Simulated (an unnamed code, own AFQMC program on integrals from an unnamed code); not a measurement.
# BGeF (singlet): quantum Monte Carlo beside coupled cluster, cc-pVDZ

Aim: compute BGeF (singlet) with auxiliary-field quantum Monte Carlo on the same integrals as coupled cluster, and set the energies side by side.

The runs use the unnamed code, Gaussian basis, and an in-house AFQMC program on its integrals; all values are calculated; cc-pVDZ, frozen cores.

To be run: PBE (unrestricted); r2SCAN (unrestricted); PBE0 (unrestricted); B3LYP (unrestricted); wB97M-V (unrestricted); B2PLYP (unrestricted); CCSD(T) on RHF; CCSDT(Q) on RHF; CCSD(T) on RHF; Phaseless AFQMC, CISD trial on RHF; Phaseless AFQMC, single-determinant trial on RHF; Free-projection AFQMC, CISD trial on RHF; Phaseless AFQMC, first-order trial on RHF; UHF; CCSD(T) on UHF; CCSDT(Q) on UHF; Phaseless AFQMC, CISD trial on UHF; Phaseless AFQMC, single-determinant trial on UHF; Free-projection AFQMC, CISD trial on UHF; Phaseless AFQMC, first-order trial on UHF.

1 further run of the same task is left out (it didn't finish).

**1. The system**

The geometry is a PBE0/def2-TZVP stationary point (not a proven minimum). No spin-orbit coupling is included. The filled d shell of Ge may be among the frozen orbitals whatever the setting's name suggests; the logs give the count.

3 atoms, charge 0, spin multiplicity 1.

Atoms are counted from 1 here; the program's logs count them from 0.

Bond lengths: F1–B2 1.281 Å, B2–Ge3 1.987 Å. Angles: F1–B2–Ge3 180.0°.

**2. PBE (unrestricted)**

in.yaml reads:

```yaml
crystal:
  periodic: [false, false, false]
  atoms:
    - {symbol: F, position_ang: [0.000000, 0.000000, -1.516500]}
    - {symbol: B, position_ang: [0.000000, 0.000000, -0.235400]}
    - {symbol: Ge, position_ang: [0.000000, 0.000000, 1.751900]}
basis:
  gaussian: {orbitals: cc-pVDZ}
magnetization: {spin_polarized: true, initial_magnetization: 0}
hamiltonian: {xc: {name: PBE}}
output: {orbitals: {seedname: orbitals}}
```

Started as:

```console
dft run in.yaml --threads 1 --pin off --events-out ev --progress --plain --max-ram 1843MiB
```

Standard output, cut to the lines that bear on the results:

```text
Functional definition: PBE
  name "PBE"
  cite "Perdew, Burke & Ernzerhof, Phys. Rev. Lett. 77, 3865 (1996) doi:10.1103/PhysRevLett.77.3865"
  parent pbe
[...]
665 factors; their error is unknown
[...]
mean field -59897.28316337 eV, -2201.1845564171 hartree, gradient 5.3e-5 eV, S^2 1.003915; 8 other end points of the search recorded, 0 dependent functions left out
reference -59897.28319022 eV, -2201.1845574039 hartree; 23, 23 occupied and 32, 32 virtual orbitals, 665 factors
Total energy: -59897.28319022 eV, -2201.1845574039 hartree
```

Wall time 8 s (1 thread of Arm Neoverse V1, shared host).

From the report: ⟨S²⟩ of the determinant 1.004 (pure singlet: 0.00). The determinant is far from a pure spin state, so its energy mixes those of several spin states (harmless only where they are near-degenerate, as at dissociation).

**3. r2SCAN (unrestricted)**

Changes to in.yaml since step 2:

```diff
@@ -9,3 +9,2 @@
 magnetization: {spin_polarized: true, initial_magnetization: 0}
-hamiltonian: {xc: {name: PBE}}
-output: {orbitals: {seedname: orbitals}}
+hamiltonian: {xc: {name: r2SCAN}}
```

Launched as before.

Standard output, cut to the lines that bear on the results:

```text
Functional definition: r2SCAN
  name "r2SCAN"
  cite "Furness, Kaplan, Ning, Perdew & Sun, J. Phys. Chem. Lett. 11, 8208 (2020) doi:10.1021/acs.jpclett.0c02405"
  cite "Furness, Kaplan, Ning, Perdew & Sun, J. Phys. Chem. Lett. 11, 9248 (2020) doi:10.1021/acs.jpclett.0c03077"
  parent r2scan
[...]
665 factors; their error is unknown
[...]
mean field -59907.58176398 eV, -2201.5630230088 hartree, gradient 2.5e-5 eV, S^2 1.008568; 6 other end points of the search recorded, 0 dependent functions left out
reference -59907.58177323 eV, -2201.5630233488 hartree; 23, 23 occupied and 32, 32 virtual orbitals, 665 factors
Total energy: -59907.58177323 eV, -2201.5630233488 hartree
```

It took 16 s on 1 thread of Arm Neoverse V1, shared host.

From the report: ⟨S²⟩ of the determinant 1.009 (pure singlet: 0.00). The determinant is far from a pure spin state, so its energy mixes those of several spin states (harmless only where they are near-degenerate, as at dissociation).

**4. PBE0 (unrestricted)**

Changes to in.yaml since step 3:

```diff
@@ -9,2 +9,3 @@
 magnetization: {spin_polarized: true, initial_magnetization: 0}
-hamiltonian: {xc: {name: r2SCAN}}
+hamiltonian: {xc: {name: PBE0}}
+output: {orbitals: {seedname: orbitals}}
```

Same command.

Standard output, cut to the lines that bear on the results:

```text
Functional definition: PBE0
  name "PBE0"
  cite "Adamo & Barone, J. Chem. Phys. 110, 6158 (1999) doi:10.1063/1.478522"
  cite "Perdew, Burke & Ernzerhof, Phys. Rev. Lett. 77, 3865 (1996) doi:10.1103/PhysRevLett.77.3865"
  parent pbe
[...]
589 factors; integrals over basis functions are off by at most 9.4e-4 eV
[...]
mean field -59898.71843310 eV, -2201.2373016069 hartree, gradient 2.2e-5 eV, S^2 1.005189; 5 other end points of the search recorded, 0 dependent functions left out
reference -59898.71845345 eV, -2201.2373023546 hartree; 23, 23 occupied and 32, 32 virtual orbitals, 589 factors
Total energy: -59898.71845345 eV, -2201.2373023546 hartree
```

Run time: 8 s. Hardware: 1 thread of Arm Neoverse V1, shared host.

From the report: ⟨S²⟩ of the determinant 1.005 (pure singlet: 0.00). The determinant is far from a pure spin state, so its energy mixes those of several spin states (harmless only where they are near-degenerate, as at dissociation).

**5. B3LYP (unrestricted)**

Changes to in.yaml since step 4:

```diff
@@ -9,3 +9,2 @@
 magnetization: {spin_polarized: true, initial_magnetization: 0}
-hamiltonian: {xc: {name: PBE0}}
-output: {orbitals: {seedname: orbitals}}
+hamiltonian: {xc: {name: B3LYP}}
```

Launched as before.

Standard output, cut to the lines that bear on the results:

```text
Functional definition: B3LYP
  name "B3LYP"
  cite "Stephens, Devlin, Chabalowski & Frisch, J. Phys. Chem. 98, 11623 (1994) doi:10.1021/j100096a001"
  cite "Becke, Phys. Rev. A 38, 3098 (1988) doi:10.1103/PhysRevA.38.3098"
  cite "Lee, Yang & Parr, Phys. Rev. B 37, 785 (1988) doi:10.1103/PhysRevB.37.785"
  cite "Vosko, Wilk & Nusair, Can. J. Phys. 58, 1200 (1980) doi:10.1139/p80-159"
[...]
589 factors; integrals over basis functions are off by at most 9.4e-4 eV
[...]
mean field -59910.76651229 eV, -2201.6800603505 hartree, gradient 1.2e-5 eV, S^2 1.003459; 5 other end points of the search recorded, 0 dependent functions left out
reference -59910.76669259 eV, -2201.6800669765 hartree; 23, 23 occupied and 32, 32 virtual orbitals, 589 factors
Total energy: -59910.76669259 eV, -2201.6800669765 hartree
```

It took 7.5 s on 1 thread of Arm Neoverse V1, shared host.

From the report: ⟨S²⟩ of the determinant 1.003 (pure singlet: 0.00). The determinant is far from a pure spin state, so its energy mixes those of several spin states (harmless only where they are near-degenerate, as at dissociation).

**6. wB97M-V (unrestricted)**

Changes to in.yaml since step 5:

```diff
@@ -9,2 +9,3 @@
 magnetization: {spin_polarized: true, initial_magnetization: 0}
-hamiltonian: {xc: {name: B3LYP}}
+hamiltonian: {xc: {name: wB97M-V}}
+output: {orbitals: {seedname: orbitals}}
```

Launched as before.

Standard output, cut to the lines that bear on the results:

```text
Functional definition: wB97M-V
  name "wB97M-V"
  cite "Mardirossian & Head-Gordon, J. Chem. Phys. 144, 214110 (2016) doi:10.1063/1.4952647"
  cite "Becke, J. Chem. Phys. 107, 8554 (1997) doi:10.1063/1.475007"
  cite "Vydrov & Van Voorhis, J. Chem. Phys. 133, 244103 (2010) doi:10.1063/1.3521275"
  # Of w^i u^j: cxij and so on, Table III.
[...]
  gx(w, u) = 1 - cx + cx01*u + cx10*w
[...]
589 factors; integrals over basis functions are off by at most 9.4e-4 eV
147 factors; integrals over basis functions are off by at most 5.6e-6 eV
[...]
mean field -59905.42891803 eV, -2201.4839073796 hartree, gradient 2.3e-5 eV, S^2 1.003073; 5 other end points of the search recorded, 0 dependent functions left out
reference -59905.42894787 eV, -2201.4839084761 hartree; 23, 23 occupied and 32, 32 virtual orbitals, 589 factors
Total energy: -59905.42894787 eV, -2201.4839084761 hartree
```

Run time: 22 s. Hardware: 1 thread of Arm Neoverse V1, shared host.

From the report: ⟨S²⟩ of the determinant 1.003 (pure singlet: 0.00). The determinant is far from a pure spin state, so its energy mixes those of several spin states (harmless only where they are near-degenerate, as at dissociation).

**7. B2PLYP (unrestricted)**

Changes to in.yaml since step 6:

```diff
@@ -9,3 +9,3 @@
 magnetization: {spin_polarized: true, initial_magnetization: 0}
-hamiltonian: {xc: {name: wB97M-V}}
-output: {orbitals: {seedname: orbitals}}
+hamiltonian: {xc: {name: B2PLYP}}
+correlation: {electrons: outside_noble_gas}
```

Same command.

Standard output, cut to the lines that bear on the results:

```text
Functional definition: B2PLYP
  name "B2PLYP"
  cite "Grimme, J. Chem. Phys. 124, 034108 (2006) doi:10.1063/1.2148954"
  cite "Becke, Phys. Rev. A 38, 3098 (1988) doi:10.1103/PhysRevA.38.3098"
  cite "Lee, Yang & Parr, Phys. Rev. B 37, 785 (1988) doi:10.1103/PhysRevB.37.785"
[...]
589 factors; integrals over basis functions are off by at most 9.4e-4 eV
[...]
mean field -59892.52646537 eV, -2201.0097509900 hartree, gradient 1.8e-6 eV, S^2 1.006313; 7 other end points of the search recorded, 0 dependent functions left out
16 core orbitals not correlated, not the lowest: weight in the atoms' cores, before any rotation towards them, 0.999 or more for the frozen orbitals, at most 0.000 for the correlated occupied ones
reference -59892.52658046 eV, -2201.0097552195 hartree; 7, 7 occupied and 32, 32 virtual orbitals, 589 factors
second order -10.47376321 eV of doubles, -0.00000000 eV of singles
Total energy: -59895.35449653 eV, -2201.1136792181 hartree
```

It took 10 s on 1 thread of Arm Neoverse V1, shared host.

From the report: ⟨S²⟩ of the determinant 1.006 (pure singlet: 0.00). The determinant is far from a pure spin state, so its energy mixes those of several spin states (harmless only where they are near-degenerate, as at dissociation).

**8. CCSD(T) on RHF**

Changes to in.yaml since step 7:

```diff
@@ -8,4 +8,3 @@
   gaussian: {orbitals: cc-pVDZ}
-magnetization: {spin_polarized: true, initial_magnetization: 0}
-hamiltonian: {xc: {name: B2PLYP}}
-correlation: {electrons: outside_noble_gas}
+magnetization: {spin_polarized: false}
+correlation: {method: ccsd_t, electrons: outside_noble_gas, hamiltonian_folder: ham}
```

The command is unchanged.

Standard output, cut to the lines that bear on the results:

```text
Functional definition: HF
  name "HF"
  cite "Fock, Z. Phys. 61, 126 (1930) doi:10.1007/BF01340294"
  parent pbe
[...]
589 factors; integrals over basis functions are off by at most 9.4e-4 eV
[...]
mean field -59848.83713909 eV, -2199.4041978626 hartree, gradient 1.5e-6 eV, S^2 0.000000; 3 other end points of the search recorded, 0 dependent functions left out; unrestricted orbitals would lower it
[...]
reference -59848.83713909 eV, -2199.4041978626 hartree; 7, 7 occupied and 32, 32 virtual orbitals, 589 factors
second order -8.77543498 eV of doubles, -0.00000000 eV of singles
cycle   1  -9.06914277 eV  change   -2.9e-1 eV  update   1.0e-1
[...]
cycle  13  -9.50341235 eV  change   -1.0e-5 eV  update   6.7e-6
perturbative correction -0.30195560 eV, -0.0110966635 hartree
Total energy: -59858.64250703 eV, -2199.7645384884 hartree
```

Run time: 1.6 s. Hardware: 1 thread of Arm Neoverse V1, shared host.

From the report: correlation -9.8054 eV; T1 0.019; largest double amplitude 0.14.

This run also writes the integrals to the folder ham.

**9. CCSDT(Q) on RHF**

Changes to in.yaml since step 8:

```diff
@@ -9,2 +9,2 @@
 magnetization: {spin_polarized: false}
-correlation: {method: ccsd_t, electrons: outside_noble_gas, hamiltonian_folder: ham}
+correlation: {method: ccsdt_q, electrons: outside_noble_gas}
```

Same command.

Standard output, cut to the lines that bear on the results:

```text
Functional definition: HF
  name "HF"
  cite "Fock, Z. Phys. 61, 126 (1930) doi:10.1007/BF01340294"
  parent pbe
[...]
999 factors; integrals over basis functions are off by at most 1.7e-7 eV
[...]
mean field -59848.83721072 eV, -2199.4042004949 hartree, gradient 1.5e-6 eV, S^2 0.000000; 3 other end points of the search recorded, 0 dependent functions left out; unrestricted orbitals would lower it
[...]
reference -59848.83721072 eV, -2199.4042004949 hartree; 7, 7 occupied and 32, 32 virtual orbitals, 999 factors
second order -8.77546900 eV of doubles, -0.00000000 eV of singles
cycle   1  -9.06915787 eV  change   -2.9e-1 eV  update   1.1e-1
[...]
cycle  25  -9.90374325 eV  change    1.3e-6 eV  update   7.5e-7
perturbative correction -0.08792635 eV, -0.0032312336 hartree
WARN: these amplitudes may be one of several solutions (largest doubles amplitude 0.61, level shift 0.00 eV)
Total energy: -59858.82888032 eV, -2199.7713875801 hartree
```

Run time: 15 s. Hardware: 1 thread of Arm Neoverse V1, shared host; peak memory 0.27 GiB.

From the report: correlation -9.9917 eV; T1 0.018; largest double amplitude 0.61. The report flags that the cluster equations may have other roots.

**10. CCSD(T) on RHF**

Changes to in.yaml since step 9:

```diff
@@ -7,4 +7,4 @@
 basis:
-  gaussian: {orbitals: cc-pVDZ}
+  gaussian: {orbitals: def2-TZVPP}
 magnetization: {spin_polarized: false}
-correlation: {method: ccsdt_q, electrons: outside_noble_gas}
+correlation: {method: ccsd_t, electrons: outside_noble_gas}
```

The command is unchanged.

Standard output, cut to the lines that bear on the results:

```text
Functional definition: HF
  name "HF"
  cite "Fock, Z. Phys. 61, 126 (1930) doi:10.1007/BF01340294"
  parent pbe
[...]
730 factors; integrals over basis functions are off by at most 1.5e-3 eV
[...]
mean field -59851.11260935 eV, -2199.4878198526 hartree, gradient 1.7e-6 eV, S^2 0.000000; 2 other end points of the search recorded, 0 dependent functions left out; unrestricted orbitals would lower it
[...]
reference -59851.11260935 eV, -2199.4878198526 hartree; 7, 7 occupied and 87, 87 virtual orbitals, 730 factors
second order -11.13866884 eV of doubles, -0.00000000 eV of singles
cycle   1  -11.32242745 eV  change   -1.8e-1 eV  update   9.9e-2
[...]
cycle  14  -11.76588203 eV  change   -7.7e-6 eV  update   3.1e-6
perturbative correction -0.48340279 eV, -0.0177647247 hartree
Total energy: -59863.36189417 eV, -2199.9379727666 hartree
```

It took 5.5 s on 1 thread of Arm Neoverse V1, shared host; peak memory 0.28 GiB.

From the report: correlation -12.2493 eV; T1 0.019; largest double amplitude 0.12.

**11. Phaseless AFQMC, CISD trial on RHF**

It reads the integrals that the CCSD(T) run on this determinant wrote.

Started as:

```console
afqmc ham --method phaseless --trial cisd --walkers 60 --populations 1 --least-time 40 --time-step 0.005 --steps-per-block 50 --equilibration-blocks 28 --max-blocks 300 --target-error 0.00045 --factor-cut 1e-05 --seed 4463 --release-times 0.24,0.51,0.99,1.62,2.4 --release-step 0.03 --release-every 4 --taylor-order 6
```

Standard output:

```text
orbitals 39  electrons 7 7  factors 298 of 589
reference energy -2199.40419786 Eh
CCSD correlation -0.34924398 Eh in 15 cycles, weight of the determinant in the CISD state 0.8362
energy of the start -2199.753442 Eh
 block  time / (1/Eh)  mean weight  energy / Eh
     1     0.250  1.0019  -2199.750089
     2     0.500  1.0026  -2199.749516
     3     0.750  1.0008  -2199.756466
     4     1.000  1.0035  -2199.761689
     5     1.250  1.0026  -2199.755379
     6     1.500  0.9990  -2199.753419
     7     1.750  1.0012  -2199.756198
     8     2.000  1.0010  -2199.767544
     9     2.250  0.9989  -2199.764443
    10     2.500  1.0008  -2199.765986
    17     4.250  1.0000  -2199.767192
    25     6.250  1.0031  -2199.755814
    33     8.250  1.0023  -2199.760083
    41    10.250  1.0014  -2199.778571
    49    12.250  1.0020  -2199.773204
    57    14.250  1.0023  -2199.755047
    65    16.250  1.0008  -2199.764345
    73    18.250  1.0032  -2199.764288
    81    20.250  1.0021  -2199.757837
    89    22.250  1.0026  -2199.752426
    97    24.250  1.0004  -2199.756089
   105    26.250  1.0004  -2199.766878
   113    28.250  1.0007  -2199.785042
   121    30.250  0.9975  -2199.760671
   129    32.250  0.9992  -2199.762412
   137    34.250  0.9987  -2199.764309
   145    36.250  0.9958  -2199.775880
   153    38.250  1.0020  -2199.764424
   161    40.250  0.9995  -2199.772439
   169    42.250  0.9993  -2199.760317
   177    44.250  0.9991  -2199.757745
   185    46.250  0.9998  -2199.772930
   193    48.250  1.0044  -2199.767247
   201    50.250  1.0006  -2199.769415
   209    52.250  0.9983  -2199.764253
   217    54.250  0.9963  -2199.781605
   225    56.250  0.9979  -2199.765293
   233    58.250  1.0006  -2199.754781
   241    60.250  0.9987  -2199.771379
   249    62.250  0.9981  -2199.754204
   257    64.250  1.0004  -2199.765928
   265    66.250  1.0001  -2199.761595
   273    68.250  0.9984  -2199.768316
   281    70.250  1.0004  -2199.770533
   289    72.250  0.9982  -2199.759367
   297    74.250  1.0015  -2199.765997
   305    76.250  0.9999  -2199.762836
   313    78.250  1.0037  -2199.760093
   321    80.250  1.0021  -2199.757688
blocks merged  error / Eh  count
     1  0.000679  300
     2  0.000794  150
     4  0.000895  75
     8  0.001016  37
    16  0.001011  18
    32  0.001169  9
released: time / (1/Eh)  energy / Eh  error  mean overlap
  0.24  -2199.767661  0.001214  0.9973
  0.51  -2199.768015  0.001059  0.9904
  0.99  -2199.769187  0.001957  0.9770
  1.62  -2199.768496  0.002244  0.9960
  2.40  -2199.769424  0.002504  0.9869
energy -2199.767551 +/- 0.001016 Eh
```

Hardware: 1 thread of Arm Neoverse V1, shared host.

Energy -59858.7245 ± 0.0276 eV. Caveats: constraint bias not in the error; error above the target.

**12. Phaseless AFQMC, single-determinant trial on RHF**

It reads the integrals that the CCSD(T) run on this determinant wrote.

Started as:

```console
afqmc ham --method phaseless --trial hf --walkers 120 --populations 1 --least-time 40 --time-step 0.005 --steps-per-block 20 --equilibration-blocks 112 --max-blocks 600 --target-error 0.00135 --factor-cut 1e-05 --seed 9420 --taylor-order 6
```

Standard output:

```text
orbitals 39  electrons 7 7  factors 298 of 589
reference energy -2199.40419786 Eh
CCSD correlation -0.34924398 Eh in 15 cycles, weight of the determinant in the CISD state 0.8362
energy of the start -2199.404198 Eh
 block  time / (1/Eh)  mean weight  energy / Eh
     1     0.100  1.0008  -2199.508807
     2     0.200  1.0014  -2199.578940
     3     0.300  0.9999  -2199.598947
     4     0.400  1.0002  -2199.626696
     5     0.500  1.0006  -2199.675144
     6     0.600  1.0028  -2199.696036
     7     0.700  1.0017  -2199.700735
     8     0.800  1.0024  -2199.712202
     9     0.900  1.0007  -2199.722818
    10     1.000  1.0005  -2199.727886
    18     1.800  1.0029  -2199.726965
    35     3.500  0.9975  -2199.730065
    52     5.200  0.9967  -2199.850275
    69     6.900  0.9989  -2199.784677
    86     8.600  1.0009  -2199.735557
   103    10.300  1.0012  -2199.757808
   120    12.000  0.9983  -2199.765008
   137    13.700  1.0030  -2199.763883
   154    15.400  1.0009  -2199.741067
   171    17.100  1.0025  -2199.831101
   188    18.800  0.9995  -2199.789250
   205    20.500  1.0021  -2199.817366
   222    22.200  1.0007  -2199.756892
   239    23.900  0.9984  -2199.761772
   256    25.600  0.9975  -2199.785753
   273    27.300  0.9973  -2199.763852
   290    29.000  1.0016  -2199.750909
   307    30.700  1.0035  -2199.770852
   324    32.400  1.0010  -2199.788922
   341    34.100  1.0008  -2199.824690
   358    35.800  1.0019  -2199.775533
   375    37.500  0.9979  -2199.759965
   392    39.200  0.9999  -2199.771457
   409    40.900  1.0001  -2199.738186
   426    42.600  0.9986  -2199.737469
   443    44.300  0.9989  -2199.737600
   460    46.000  1.0013  -2199.744837
   477    47.700  0.9999  -2199.831065
   494    49.400  0.9983  -2199.749351
   511    51.100  1.0002  -2199.795696
   528    52.800  1.0011  -2199.728796
   545    54.500  0.9990  -2199.762228
   562    56.200  0.9994  -2199.792948
   579    57.900  1.0001  -2199.730937
   596    59.600  1.0014  -2199.745076
   613    61.300  1.0000  -2199.722673
   630    63.000  0.9999  -2199.742761
   647    64.700  0.9998  -2199.788217
   664    66.400  1.0018  -2199.769404
   681    68.100  1.0004  -2199.762063
   698    69.800  1.0021  -2199.769137
blocks merged  error / Eh  count
     1  0.001332  600
     2  0.001744  300
     4  0.002254  150
     8  0.002761  75
    16  0.003318  37
    32  0.003802  18
    64  0.004519  9
energy -2199.767852 +/- 0.003802 Eh
```

Hardware: 1 thread of Arm Neoverse V1, shared host.

Energy -59858.7327 ± 0.1035 eV. Caveats: constraint bias not in the error; error above the target.

**13. Free-projection AFQMC, CISD trial on RHF**

It reads the integrals that the CCSD(T) run on this determinant wrote.

Started as:

```console
afqmc ham --method free --trial cisd --walkers 60 --time-step 0.03 --max-blocks 80 --target-error 0.00045 --factor-cut 1e-05 --seed 3442 --times 0,0.21,0.42,0.81,1.2,1.8,2.4,3 --taylor-order 8
```

Standard output:

```text
orbitals 39  electrons 7 7  factors 298 of 589
reference energy -2199.40419786 Eh
CCSD correlation -0.34924398 Eh in 15 cycles, weight of the determinant in the CISD state 0.8362
repeat  energy at the last time / Eh  error
    10  -2199.758703  0.002662
    20  -2199.760891  0.002107
    30  -2199.762836  0.002071
    40  -2199.764772  0.001912
    50  -2199.764404  0.001548
    60  -2199.765045  0.001489
    70  -2199.765384  0.001346
    80  -2199.765695  0.001269
time / (1/Eh)  energy / Eh  error  mean overlap
  0.00  -2199.752875  0.000777  1.1920
  0.21  -2199.759364  0.000611  1.1849
  0.42  -2199.760947  0.000609  1.1898
  0.81  -2199.763182  0.000660  1.1878
  1.20  -2199.763992  0.000767  1.1978
  1.80  -2199.765586  0.001070  1.2110
  2.40  -2199.766790  0.001229  1.1943
  3.00  -2199.765695  0.001269  1.2056
energy -2199.765695 +/- 0.001269 Eh
```

Energy -59858.6740 ± 0.0345 eV. Caveats: remainder of the start not in the error; error above the target.

[end of part 1 of 2]
